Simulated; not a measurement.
# HgH4Pb: one candidate of a structure search, part 2 of 2

Aim: relax a trial structure of HgH4Pb and see where it ends.

DFT PBE, scalar-relativistic, plane waves, PAW. Earlier steps stand in the parts before.

## (4) Full relaxation

The end of the coarse run is made exact in the group found at a tolerance of 0.06 Å and reduced to its primitive cell.

File input.yaml:

```yaml
crystal:
  lattice:
    - [0.0, 3.3847448779, 3.3847448779]
    - [3.3847448779, 0.0, 3.3847448779]
    - [3.3847448779, 3.3847448779, 0.0]
  atoms:
    - { symbol: Hg, position: [0.75, 0.75, 0.75] }
    - { symbol: H, position: [0.3247517016, 0.3247517016, 0.0257448952] }
    - { symbol: H, position: [0.0257448952, 0.3247517016, 0.3247517016] }
    - { symbol: H, position: [0.3247517016, 0.3247517016, 0.3247517016] }
    - { symbol: H, position: [0.3247517016, 0.0257448952, 0.3247517016] }
    - { symbol: Pb, position: [0.0, 0.0, 0.0] }
basis:
  ecutwfc: 420
kpoints:
  mp_grid: { grid: [10, 10, 10] }
hamiltonian:
  xc: pbe
scf:
  occupations: { method: gaussian, width: 0.1 }
output:
  forces: true
  stress: true
  eigenvalues: true
relax:
  adjacent_minimum: "off"
  f_tol: 0.01
  max_steps: 80
  cell: { stress_tol: 0.05 }
```

Launch:

```
$ dft run input.yaml --threads 1 --pin off --max-ram 2048MiB --backend cpu --events-out ev --progress --plain --runs-dir out
```

The program printed:

```text
Warning: RAYON_NUM_THREADS=1 ignored (pool sized by the plan → 1); use --threads N
Engine: dft, x86_64-unknown-linux-gnu
Pseudopotentials: kind: paw
Pseudopotential: Hg, paw, valence charge 20, recommended cutoff 420 eV (normal), Hg.paw
Pseudopotential: H, paw, valence charge 1, recommended cutoff 420 eV (normal), H.paw
Pseudopotential: Pb, paw, valence charge 14, recommended cutoff 420 eV (normal), Pb.paw
Functional definition: PBE
  parameter kappa = 0.804
  parameter beta = 0.06672455060314922
  exchange = pbe_x(kappa = kappa, mu = beta*pi^2/3)
  correlation = pbe_c(beta = beta)
Crystal: 6 atoms, lattice volume = 77.555 Å³
Basis set: ecut = 420 eV, 1459 PW (Γ), exchange–correlation on 64×64×64 points (8 copies of the dense FFT grid, shifted against one another)
Bands: 25, of which v1, the nominal top of the filled ones, is band 19 counted from 1 (18 counted from 0)
Symmetry: 24 space group operations
Space group: F-43m (ITA 216), of the structure as read, at distance tolerance 4.3e-5 Å
k-points: 47 of 1000 (time reversal used)
Non-local potential: Hg, projectors of the file, l = 0: 3, l = 1: 2, l = 2: 2, l = 3: 1
Non-local potential: H, projectors of the file, l = 0: 2, l = 1: 1
Non-local potential: Pb, projectors of the file, l = 0: 2, l = 1: 2, l = 2: 2, l = 3: 2
PAW form: soft (Blöchl's): semilocal exchange-correlation on the pseudo side does not see the compensation charge
PAW one-centre angular grid: Hg, 590 points (default); XC on 64 Gauss nodes
PAW one-centre angular grid: H, 110 points (default); XC on 64 Gauss nodes
PAW one-centre angular grid: Pb, 590 points (default); XC on 64 Gauss nodes
Initial density: superposition of atomic densities (neutral atoms: chi_scale 0, normalization atom), corrected by the library's trained network
Initial wavefunctions: pseudopotential atomic-orbital guess
Functional: x = pbe(κ = 0.804, μ = 0.2195149727645171), c = pbe(β = 0.06672455060314922)
SCF iter   1: F=—  HF=-25777.062419 eV  |F-HF|=—  |Δ(HF+E_count)|=         —  Δρ=8.99e-3  dr2=8.50e-2  ethr=1.77e-3  ⟨swp⟩=6.6  Hψ=5371  notcnv=0  defer=1
preconditioner: auto → LDOS  [metal: Δε(μ)=0.014 eV  Ē_g=13.426 eV  σ=0.100 eV  W_gap=0.08  n_scr=14 (ndim 8)  ℏωp=23.1 eV  f_vac=0.011  D(μ)=1.48/eV (n_scr^D=8)  β→1.0]
SCF iter   2: F=—  HF=-25777.060040 eV  |F-HF|=—  |Δ(HF+E_count)|=   2.38e-3  Δρ=4.90e-3  dr2=1.90e-2  ethr=2.24e-4  ⟨swp⟩=2.0  Hψ=2178  notcnv=0  defer=63
SCF iter   3: F=—  HF=-25777.056399 eV  |F-HF|=—  |Δ(HF+E_count)|=   3.64e-3  Δρ=2.29e-3  dr2=3.50e-3  ethr=5.00e-5  ⟨swp⟩=2.1  Hψ=1942  notcnv=0  defer=63
SCF iter   4: F=—  HF=-25777.055651 eV  |F-HF|=—  |Δ(HF+E_count)|=   7.48e-4  Δρ=5.10e-4  dr2=2.01e-4  ethr=9.20e-6  ⟨swp⟩=2.4  Hψ=1915  notcnv=0  defer=61
SCF iter   5: F=—  HF=-25777.055660 eV  |F-HF|=—  |Δ(HF+E_count)|=   8.89e-6  Δρ=1.16e-4  dr2=9.79e-6  ethr=5.30e-7  ⟨swp⟩=2.2  Hψ=1477  notcnv=0  defer=61
SCF iter   6: F=—  HF=-25777.055672 eV  |F-HF|=—  |Δ(HF+E_count)|=   1.24e-5  Δρ=1.32e-5  dr2=1.34e-7  ethr=2.58e-8  ⟨swp⟩=2.4  Hψ=1749  notcnv=0  defer=61
SCF iter   7: F=-25777.055672 eV  HF=-25777.055672 eV  |F-HF|=9.09e-10  |Δ(HF+E_count)|=   5.16e-9  Δρ=2.46e-6  dr2=3.40e-9  ethr=2.63e-10  ⟨swp⟩=9.6  Hψ=5678  notcnv=0
SCF 1 converged in 7 iterations: F = -25777.055672 eV  dr2 = 3.40e-9
relax step   1: F+E_penalty+E_count = -25777.05567224 eV  Δ(F+E_penalty+E_count) = +0.000e0 eV  max|allowed force component| = 2.674e-2 eV/Å  Δτ_max = 0.0000 Å  P = +0.549 GPa  Ω = 77.555 Å³  (7 SCF iters, dr2 threshold 1.00e-7 eV, accepted)
Crystal: 6 atoms, lattice volume = 79.533 Å³
Basis set: ecut = 420 eV, 1471 PW (Γ), exchange–correlation on 64×64×64 points (8 copies of the dense FFT grid, shifted against one another)
Initial density: handed on by an earlier stage of this run
Initial wavefunctions: those handed on with the density
iter 1 solved again at ethr=2.38e-5 eV; its pass at ethr=3.10e-3 eV (dr2=9.04e-3 eV) is discarded
SCF iter   1: F=—  HF=-25777.059302 eV  |F-HF|=—  |Δ(HF+E_count)|=         —  Δρ=2.41e-3  dr2=9.69e-3  ethr=2.38e-5  ⟨swp⟩=1.7  Hψ=6288  notcnv=0
preconditioner: auto → LDOS  [metal: Δε(μ)=0.020 eV  Ē_g=13.268 eV  σ=0.100 eV  W_gap=0.11  n_scr=14 (ndim 8)  ℏωp=22.8 eV  f_vac=0.024  D(μ)=1.63/eV (n_scr^D=14)  β→1.0]
SCF iter   2: F=—  HF=-25777.057176 eV  |F-HF|=—  |Δ(HF+E_count)|=   2.13e-3  Δρ=6.38e-4  dr2=2.93e-4  ethr=2.38e-5  ⟨swp⟩=2.3  Hψ=1468  notcnv=0
SCF iter   3: F=—  HF=-25777.057168 eV  |F-HF|=—  |Δ(HF+E_count)|=   7.79e-6  Δρ=4.97e-4  dr2=1.75e-4  ethr=7.71e-7  ⟨swp⟩=2.0  Hψ=2066  notcnv=0
SCF iter   4: F=—  HF=-25777.057120 eV  |F-HF|=—  |Δ(HF+E_count)|=   4.78e-5  Δρ=1.63e-4  dr2=2.16e-5  ethr=4.61e-7  ⟨swp⟩=2.0  Hψ=1409  notcnv=0
SCF iter   5: F=—  HF=-25777.057115 eV  |F-HF|=—  |Δ(HF+E_count)|=   5.10e-6  Δρ=4.19e-5  dr2=1.31e-6  ethr=5.70e-8  ⟨swp⟩=2.0  Hψ=1417  notcnv=0
SCF iter   6: F=-25777.057115 eV  HF=-25777.057115 eV  |F-HF|=1.38e-8  |Δ(HF+E_count)|=   2.67e-7  Δρ=5.33e-6  dr2=1.87e-8  ethr=1.58e-9  ⟨swp⟩=6.8  Hψ=5186  notcnv=0
SCF 2 converged in 6 iterations: F = -25777.057115 eV  dr2 = 1.87e-8
relax step   2: F+E_penalty+E_count = -25777.05711500 eV  Δ(F+E_penalty+E_count) = -1.443e-3 eV  max|allowed force component| = 6.375e-3 eV/Å  Δτ_max = 0.0192 Å  P = -0.410 GPa  Ω = 79.533 Å³  energy of the carried Pulay correction = -1.491e-3 eV  (6 SCF iters, dr2 threshold 6.00e-7 eV, accepted)
Crystal: 6 atoms, lattice volume = 78.779 Å³
iter 1 solved again at ethr=7.28e-7 eV; its pass at ethr=3.10e-3 eV (dr2=2.77e-4 eV) is discarded
SCF iter   1: F=—  HF=-25777.058703 eV  |F-HF|=—  |Δ(HF+E_count)|=         —  Δρ=4.42e-4  dr2=2.65e-4  ethr=7.28e-7  ⟨swp⟩=2.8  Hψ=6185  notcnv=0
preconditioner: auto → LDOS  [metal: Δε(μ)=0.039 eV  Ē_g=13.277 eV  σ=0.100 eV  W_gap=0.21  n_scr=14 (ndim 8)  ℏωp=22.9 eV  f_vac=0.024  D(μ)=1.71/eV (n_scr^D=14)  β→1.0]
SCF iter   2: F=—  HF=-25777.058653 eV  |F-HF|=—  |Δ(HF+E_count)|=   5.02e-5  Δρ=2.43e-4  dr2=4.47e-5  ethr=6.98e-7  ⟨swp⟩=2.0  Hψ=1609  notcnv=0
SCF iter   3: F=—  HF=-25777.058643 eV  |F-HF|=—  |Δ(HF+E_count)|=   9.79e-6  Δρ=1.05e-4  dr2=7.65e-6  ethr=1.18e-7  ⟨swp⟩=2.0  Hψ=2048  notcnv=0
SCF iter   4: F=-25777.058641 eV  HF=-25777.058641 eV  |F-HF|=9.83e-8  |Δ(HF+E_count)|=   2.20e-6  Δρ=1.88e-5  dr2=2.63e-7  ethr=1.11e-9  ⟨swp⟩=4.9  Hψ=6322  notcnv=0
SCF 3 converged in 4 iterations: F = -25777.058641 eV  dr2 = 2.63e-7
relax step   3: F+E_penalty+E_count = -25777.05864119 eV  Δ(F+E_penalty+E_count) = -1.526e-3 eV  max|allowed force component| = 2.952e-3 eV/Å  Δτ_max = 0.0016 Å  P = +0.013 GPa  Ω = 78.779 Å³  energy of the carried Pulay correction = -9.274e-4 eV  (4 SCF iters, dr2 threshold 4.21e-7 eV, accepted)
Basis set: ecut = 420 eV, 1471 PW (Γ), exchange–correlation on 72×72×72 points (8 copies of the dense FFT grid, shifted against one another)
Initial wavefunctions: pseudopotential atomic-orbital guess (no wavefunctions were taken with the density)
iter 1 solved again at ethr=1.32e-7 eV; its pass at ethr=3.10e-3 eV (dr2=5.00e-5 eV) is discarded
SCF iter   1: F=—  HF=-25777.059011 eV  |F-HF|=—  |Δ(HF+E_count)|=         —  Δρ=2.19e-4  dr2=1.63e-6  ethr=1.32e-7  ⟨swp⟩=3.2  Hψ=8275  notcnv=0
preconditioner: auto → LDOS  [metal: Δε(μ)=0.039 eV  Ē_g=13.281 eV  σ=0.100 eV  W_gap=0.22  n_scr=14 (ndim 8)  ℏωp=22.9 eV  f_vac=0.024  D(μ)=1.70/eV (n_scr^D=14)  β→1.0]
SCF iter   2: F=—  HF=-25777.059582 eV  |F-HF|=—  |Δ(HF+E_count)|=   5.71e-4  Δρ=2.07e-5  dr2=2.52e-7  ethr=4.28e-9  ⟨swp⟩=2.1  Hψ=2035  notcnv=0
SCF iter   3: F=—  HF=-25777.059582 eV  |F-HF|=—  |Δ(HF+E_count)|=   1.34e-7  Δρ=1.06e-5  dr2=7.12e-8  ethr=6.62e-10  ⟨swp⟩=2.0  Hψ=2063  notcnv=0
SCF iter   4: F=—  HF=-25777.059582 eV  |F-HF|=—  |Δ(HF+E_count)|=   9.87e-8  Δρ=3.21e-6  dr2=6.13e-9  ethr=1.87e-10  ⟨swp⟩=2.1  Hψ=1597  notcnv=0
SCF iter   5: F=—  HF=-25777.059582 eV  |F-HF|=—  |Δ(HF+E_count)|=   1.14e-8  Δρ=7.85e-7  dr2=3.97e-10  ethr=1.61e-11  ⟨swp⟩=2.0  Hψ=1839  notcnv=0
SCF iter   6: F=-25777.059582 eV  HF=-25777.059582 eV  |F-HF|=7.28e-12  |Δ(HF+E_count)|=  3.97e-10  Δρ=8.90e-8  dr2=5.14e-12  ethr=1.00e-12  ⟨swp⟩=5.6  Hψ=4771  notcnv=0
SCF 4 converged in 6 iterations: F = -25777.059582 eV  dr2 = 5.14e-12
relax step   4: F+E_penalty+E_count = -25777.05958173 eV  Δ(F+E_penalty+E_count) = -9.405e-4 eV  max|allowed force component| = 3.010e-3 eV/Å  Δτ_max = 0.0000 Å  P = +0.019 GPa  Ω = 78.779 Å³  stress off target by 1.88e-2 GPa  SCF on the basis re-selected at this cell (its energy is not comparable with the rows above)  (6 SCF iters)
basis re-selected at this cell: Δ(F+E_penalty+E_count) = -9.405e-4 eV, ΔP = +0.006 GPa vs the last step (what re-selecting the basis moved, of the pressure what is left beyond the Pulay correction that the steps carried, after the strain that the cell walked since its last selection, with what the two solves' SCF thresholds leave and, on support functions, any second-order correction that the steps lacked; it is no measure of the basis error at this ecutwfc). The dense FFT grid was sized anew with the basis: this SCF ran on 36×36×36 points, the steps before it on 32×32×32, so part of this shift can come from that change (see relax.cell in the input reference). This SCF's stress stands 1.88e-2 GPa from its target on what of the cell is left free (relax.cell.stress_tol is 5.00e-2 GPa) and its largest allowed force component is 3.01e-3 eV/Å (relax.f_tol is 1.00e-2 eV/Å): within both
SCF converged after 6 iterations
Free energy (F): -25777.059582 eV
Harris-Foulkes:  -25777.059582 eV  (|F-HF|=7.28e-12)
Internal energy: -25777.051072 eV  (E = F + TS)
E sigma→0 (E₀):  -25777.055327 eV
Entropy (-TS):   -0.008510 eV (-1.418 meV/atom)
Fermi energy:    8.281483 eV
--- Per-component energies (eV) ---
  E_band       = -580.149611
  E_kinetic    = 939.646592
  E_local      = -4637.520868  (includes V_loc(G=0)·N_el)
  E_nonlocal   = 426.525878
  E_hartree    = 1953.767643
  E_xc         = -473.563108
  E_vxc        = -436.847246  (∫ρ·V_xc dr)
  E_paw        = -20352.231486  (= ΣΔE_a)
  E_vpaw       = -779.486972  (= ΣTr[D̂ρ^β])
  E_aug_tail   = -0.002342  (compensation charges beyond the density's cutoff)
  E_ewald      = -3633.673380
  E_smearing   = -0.008510  (= −TS)
  E_closure    = 0.000000  (closes the sum)
  Σ components = -25777.059582   (vs F -25777.059582, Δ=0.00e0)
--- Forces (eV/Å), atoms counted from 1 ---
  atom   1  Hg    -0.00000000    -0.00000000    -0.00000000
  atom   2  H     -0.00301002    -0.00301002     0.00301002
  atom   3  H      0.00301002    -0.00301002    -0.00301002
  atom   4  H      0.00301002     0.00301002     0.00301002
  atom   5  H     -0.00301002     0.00301002    -0.00301002
  atom   6  Pb     0.00000000     0.00000000     0.00000000
  max |Σ_I F_I| component: 1.50e-16 eV/Å
--- Stress (GPa, compression-positive) ---
        0.018838      -0.000000       0.000000
       -0.000000       0.018838       0.000000
       -0.000000       0.000000       0.018838
  P = ⅓ Tr σ = 0.0188 GPa (0.188 kbar)
--- Band table (eV; the first three rows and the last of 47) ---
  k-point 0: bands = ["-106.6733", "-55.1163", "-55.1163", "-55.1163", "-8.5904", "-8.5904", "-8.5904", "-8.5398", "-8.5398", "-2.9891", "1.2197", "1.2197", "1.2197", "1.4793", "1.4793", "2.2422", "7.9442", "8.2985", "8.2985", "8.2985", "10.2399", "10.2399", "10.2399", "13.2179", "13.2179"]
  k-point 1: bands = ["-106.6733", "-55.1163", "-55.1163", "-55.1163", "-8.5915", "-8.5898", "-8.5898", "-8.5395", "-8.5395", "-2.9073", "1.1489", "1.2281", "1.2281", "1.4736", "1.4736", "2.2128", "7.2466", "8.2443", "8.2443", "8.4544", "10.2235", "10.2235", "10.7260", "13.2329", "13.2329"]
  k-point 2: bands = ["-106.6733", "-55.1163", "-55.1163", "-55.1163", "-8.5945", "-8.5881", "-8.5881", "-8.5387", "-8.5387", "-2.6685", "0.9386", "1.2466", "1.2466", "1.4627", "1.4627", "2.1358", "6.1427", "8.1339", "8.1339", "8.7810", "10.0931", "10.0931", "11.1506", "13.4387", "13.4387"]
  k-point 46: bands = ["-106.6733", "-55.1164", "-55.1163", "-55.1163", "-8.6047", "-8.5880", "-8.5760", "-8.5414", "-8.5309", "-0.8482", "-0.6955", "1.3776", "1.4057", "1.4503", "1.7304", "2.1852", "3.3495", "5.2335", "8.1650", "8.7861", "9.8502", "11.8898", "14.3941", "14.9897", "15.5769"]
--- Relaxed structure (3 steps of the walk, 3 accepted, 1 SCFs on fresh bases) ---
  F+E_penalty+E_count = -25777.05958173 eV   max|allowed force component| = 3.010e-3 eV/Å   (the final SCF, on the basis selected at the relaxed cell)
  cell:  # Å, volume = 78.7789 Å³
    - [-5.6049092361851485e-34, 3.402462755946809, 3.402462755946809]
    - [3.402462755946809, 4.0253439059875155e-33, 3.402462755946809]
    - [3.402462755946809, 3.402462755946809, 4.891557151579766e-33]
  atoms:
    - { symbol: Hg, position: [0.7499999999999999, 0.7499999999999999, 0.7499999999999999] }
    - { symbol: H, position: [0.32297478388529594, 0.32297478388529594, 0.031075648344112028] }
    - { symbol: H, position: [0.031075648344112028, 0.32297478388529594, 0.3229747838852959] }
    - { symbol: H, position: [0.32297478388529594, 0.32297478388529594, 0.32297478388529594] }
    - { symbol: H, position: [0.32297478388529594, 0.031075648344112028, 0.3229747838852959] }
    - { symbol: Pb, position: [-2.9362685440015237e-20, 2.322321484801703e-19, -1.4681342720011898e-19] }
```

Wall time 30 s (1 thread of Intel Xeon Platinum 8375C at 2.90GHz (Ice Lake), shared host); peak memory 0.49 GiB.

The steps of the relaxation:

| step | E - E(step 1) (eV/cell) | largest force component (eV/Å) | pressure (GPa) | volume (Å³) |
| --- | --- | --- | --- | --- |
| 1 | 0.0000 | 0.0267 | 0.55 | 77.55 |
| 2 | -0.0014 | 0.0064 | -0.41 | 79.53 |
| 3 | -0.0030 | 0.0030 | 0.01 | 78.78 |
| 4 | -0.0039 | 0.0030 | 0.02 | 78.78 |

Step 1 is the start. Step 4 repeats the geometry before it on a plane-wave basis chosen anew for that cell, so its energy need not be comparable with the rows above.

Lengths and angles in the start's conventional setting:

|  | before | after | change |
| --- | --- | --- | --- |
| a (Å) | 6.769 | 6.805 | +0.5 % |
| b (Å) | 6.769 | 6.805 | +0.5 % |
| c (Å) | 6.769 | 6.805 | +0.5 % |
| volume (Å³/atom) | 12.93 | 13.13 | +1.6 % |
| shortest distance (Å) | 1.431 | 1.405 | -1.9 % |
| space group (0.01 Å) | F-43m | F-43m | same |

The run keeps the 24 symmetry operations of the start, so it could not have lowered the symmetry.

## (5) Outcome

This closing draws on all 2 parts. Changes of volume or cell count from the first structure of part 1.

| quantity | value |
| --- | --- |
| symmetry at the end (tolerance 0.05 Å) | space group F-43m (No. 216) |
| conventional cell | a = 6.805 Å, b = 6.805 Å, c = 6.805 Å, α = 90.00°, β = 90.00°, γ = 90.00° |
| volume | 13.13 Å³/atom |
| energy over the elements (uncorrected; H, N, O, F and Cl as molecules) | +1.05 eV/atom |
| gap on the mesh | none (metal) |

**Reading.** The space group F-43m (No. 216) is kept, and the volume per atom shrinks by 6.2 % from the first guess. With a positive formation energy it can't be a ground state. No finished test with a distortion of lower symmetry is shown, so the end may be a saddle point. Spin-orbit coupling is left out for Hg, Pb.
